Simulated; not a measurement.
# The first electron to leave Ru⁴⁺

Aim: remove one electron from each of the outer sub-shells of Ru⁴⁺ ([Kr] 4d4) in turn, let the ion relax, and find the cheapest removal. The parent's configuration is the lowest that an earlier search found at this level.

The numbers are computed with a radial shooting solver on a logarithmic mesh, Libxc functionals (scalar-relativistic Kohn-Sham, r2SCAN, spin-polarised, spherical densities, finite nucleus; open shells are filled with parallel spins first), except any that are marked as measured or tabulated.

4 further runs of the same task are left out: 4 set aside as unsound or not needed.

## 1. Starting point

| Quantity | Value |
| --- | --- |
| element | ruthenium (Z = 44) |
| charge | +4 |
| electrons | 40 |
| configuration | [Kr] 4d4 |
| nuclear rms radius | 4.4809 fm |

Outer shells as boxes (Hund's rule):

Ru⁴⁺
```
[Kr] core
4d [↑ ][↑ ][↑ ][↑ ][  ]
```

In the logs a row gives level, spin channel, occupation and eigenvalue; Etot, Ekin, Encl (electron-nucleus), Eh (Hartree) and Exc are energies, all in hartree; err is the last residual, it the number of iterations.

## 2. The parent, Ru⁴⁺

From an earlier run at this level the parent has E = -4527.796124 hartree and these outer levels (eV):

```tsv
level	occupation	energy (eV)
3d up	5	-328.84
3d down	5	-328.01
4s up	1	-131.04
4s down	1	-126.72
4p up	3	-99.672
4p down	3	-95.012
4d up	4	-53.719
4d down	0	-48.507
```

## 3. Remove 4d: [Kr] 4d3

Settings of this run:

```text
Z 44
configuration [Kr] 4d3
relativity scalar-relativistic
functional r2scan,r2scan
spin polarised
nucleus finite rms 4.4809 fm
c 137.035999084
```

Standard output:

```text
1s      1   1.0000        -810.49242695
2s      1   1.0000        -119.29334748
2p      1   3.0000        -107.01593343
3s      1   1.0000         -23.36541925
3p      1   3.0000         -19.29667420
3d      1   5.0000         -12.77582007
4s      1   1.0000          -5.43940204
4p      1   3.0000          -4.27029008
4d      1   3.0000          -2.53652593
1s      2   1.0000        -810.49332785
2s      2   1.0000        -119.26165864
2p      2   3.0000        -106.99288773
3s      2   1.0000         -23.35647267
3p      2   3.0000         -19.28425429
3d      2   5.0000         -12.75070201
4s      2   1.0000          -5.30874870
4p      2   3.0000          -4.12988931
4d      2   0.0000          -2.37874067
Etot -4525.543725920088
Ekin 4680.303065901303
Encl -10815.612390385315
Eh 1741.4572597830556
Exc -131.69166121913128
err 1.4007465425857168e-06
it 12
```

E − E(parent) = 61.291 eV.

## 4. Remove 4p: [Ar] 3d10 4s2 4p5 4d4

Settings, as their differences from step 3:

```diff
@@ -1,3 +1,3 @@
 Z 44
-configuration [Kr] 4d3
+configuration [Ar] 3d10 4s2 4p5 4d4
 relativity scalar-relativistic
```

Standard output:

```text
1s      1   1.0000        -810.63027105
2s      1   1.0000        -119.39312574
2p      1   3.0000        -107.11946696
3s      1   1.0000         -23.45741978
3p      1   3.0000         -19.39029880
3d      1   5.0000         -12.87068000
4s      1   1.0000          -5.53702492
4p      1   3.0000          -4.36211042
4d      1   4.0000          -2.61222957
1s      2   1.0000        -810.61927053
2s      2   1.0000        -119.34692628
2p      2   3.0000        -107.07884101
3s      2   1.0000         -23.43669280
3p      2   3.0000         -19.36227301
3d      2   5.0000         -12.82379056
4s      2   1.0000          -5.29448854
4p      2   2.0000          -4.11127337
4d      2   0.0000          -2.35232554
Etot -4523.997479451547
Ekin 4678.699893024055
Encl -10809.369495048815
Eh 1738.369577467444
Exc -131.69745489423133
err 1.5186853285068962e-06
it 12
```

E − E(parent) = 103.37 eV.

## 5. Remove 4s: [Ar] 3d10 4s1 4p6 4d4

Settings of this run:

```text
Z 44
configuration [Ar] 3d10 4s1 4p6 4d4
relativity scalar-relativistic
functional r2scan,r2scan
spin polarised
nucleus finite rms 4.4809 fm
c 137.035999084
```

Standard output:

```text
1s      1   1.0000        -810.67266396
2s      1   1.0000        -119.43718378
2p      1   3.0000        -107.16082010
3s      1   1.0000         -23.50325360
3p      1   3.0000         -19.43562727
3d      1   5.0000         -12.91619531
4s      1   1.0000          -5.56273136
4p      1   3.0000          -4.38376580
4d      1   4.0000          -2.62657641
1s      2   1.0000        -810.66364433
2s      2   1.0000        -119.38750831
2p      2   3.0000        -107.12154983
3s      2   1.0000         -23.47907752
3p      2   3.0000         -19.40524678
3d      2   5.0000         -12.86684031
4s      2   0.0000          -5.30618360
4p      2   3.0000          -4.12769369
4d      2   0.0000          -2.37652710
Etot -4522.816947725357
Ekin 4677.347957431923
Encl -10805.496195201566
Eh 1736.9401128135598
Exc -131.60882276927384
err 1.276904270825571e-06
it 12
```

E − E(parent) = 135.49 eV.

## 6. Remove 3d: [Ar] 3d9 4s2 4p6 4d4

Settings of this run:

```text
Z 44
configuration [Ar] 3d9 4s2 4p6 4d4
relativity scalar-relativistic
functional r2scan,r2scan
spin polarised
nucleus finite rms 4.4809 fm
c 137.035999084
```

Standard output:

```text
1s      1   1.0000        -811.61379096
2s      1   1.0000        -120.50259824
2p      1   3.0000        -108.21740323
3s      1   1.0000         -24.20563606
3p      1   3.0000         -20.13909794
3d      1   5.0000         -13.67680770
4s      1   1.0000          -5.66792287
4p      1   3.0000          -4.46834575
4d      1   4.0000          -2.67925811
1s      2   1.0000        -811.61454832
2s      2   1.0000        -120.36511980
2p      2   3.0000        -108.11613656
3s      2   1.0000         -24.08997664
3p      2   3.0000         -20.01476804
3d      2   4.0000         -13.51626396
4s      2   1.0000          -5.47575510
4p      2   3.0000          -4.26830919
4d      2   0.0000          -2.46774439
Etot -4515.023855308199
Ekin 4669.9390617952795
Encl -10767.773127922188
Eh 1713.2898310185883
Exc -130.47962019987892
err 1.3921225892266807e-06
it 12
```

E − E(parent) = 347.55 eV.

## 7. Ion rearranged (move 4d to 5s after a removal): [Kr] 4d2 5s1

Settings, as their differences from step 6:

```diff
@@ -1,3 +1,3 @@
 Z 44
-configuration [Ar] 3d9 4s2 4p6 4d4
+configuration [Kr] 4d2 5s1
 relativity scalar-relativistic
```

Standard output:

```text
1s      1   1.0000        -810.74692358
2s      1   1.0000        -119.55948515
2p      1   3.0000        -107.28336945
3s      1   1.0000         -23.62191018
3p      1   3.0000         -19.55277340
3d      1   5.0000         -13.03205607
4s      1   1.0000          -5.63026713
4p      1   3.0000          -4.44723617
4d      1   2.0000          -2.68961399
5s      1   1.0000          -1.98292058
1s      2   1.0000        -810.74545527
2s      2   1.0000        -119.53614498
2p      2   3.0000        -107.26580948
3s      2   1.0000         -23.61262945
3p      2   3.0000         -19.54071156
3d      2   5.0000         -13.01090966
4s      2   1.0000          -5.52973653
4p      2   3.0000          -4.33957868
4d      2   0.0000          -2.55777917
5s      2   0.0000          -1.77316233
Etot -4524.844669579622
Ekin 4679.690686505985
Encl -10805.24239750435
Eh 1731.9783742655163
Exc -131.27133284677365
err 2.0044071091054587e-06
it 12
```

E − E(parent) = 80.313 eV.

## 8. Ion rearranged (move 4d to 5p after a removal): [Kr] 4d2 5p1

Settings, as their differences from step 7:

```diff
@@ -1,3 +1,3 @@
 Z 44
-configuration [Kr] 4d2 5s1
+configuration [Kr] 4d2 5p1
 relativity scalar-relativistic
```

Standard output:

```text
1s      1   1.0000        -810.78534985
2s      1   1.0000        -119.59715696
2p      1   3.0000        -107.32146457
3s      1   1.0000         -23.65991985
3p      1   3.0000         -19.59093040
3d      1   5.0000         -13.07033281
4s      1   1.0000          -5.66641311
4p      1   3.0000          -4.48200603
4d      1   2.0000          -2.71931181
5p      1   1.0000          -1.65500995
1s      2   1.0000        -810.78337851
2s      2   1.0000        -119.57419287
2p      2   3.0000        -107.30328542
3s      2   1.0000         -23.65152595
3p      2   3.0000         -19.57948405
3d      2   5.0000         -13.04963906
4s      2   1.0000          -5.56670123
4p      2   3.0000          -4.37601756
4d      2   0.0000          -2.59222580
5p      2   0.0000          -1.46446335
Etot -4524.503725744226
Ekin 4679.316344794239
Encl -10803.120808546584
Eh 1730.5189116996899
Exc -131.218173691571
err 1.2027898295247405e-06
it 12
```

E − E(parent) = 89.591 eV.

## 9. Summary of results

```tsv
case	final configuration	Δ-SCF (eV)	−ε of the level emptied (eV)
remove 4d	[Kr] 4d3	61.291	53.719
ion rearranged (move 4d to 5s after a removal)	[Kr] 4d2 5s1	80.313	-
ion rearranged (move 4d to 5p after a removal)	[Kr] 4d2 5p1	89.591	-
remove 4p	[Ar] 3d10 4s2 4p5 4d4	103.37	95.012
remove 4s	[Ar] 3d10 4s1 4p6 4d4	135.49	126.72
remove 3d	[Ar] 3d9 4s2 4p6 4d4	347.55	328.01
```

**Reading.** The 4d electron leaves first, at 61.291 eV; the next cheapest, 4p, costs 103.37 eV. 4d is also the highest occupied level of the parent. NIST lists 59 eV (theoretical), between the same two configurations. Open shells are spherical and high-spin; term and fine-structure splittings are not resolved.

Timing: 7 timed runs behind this needed 0.12 to 0.13 s of wall time each (median 0.12 s), on one thread (processor not recorded).
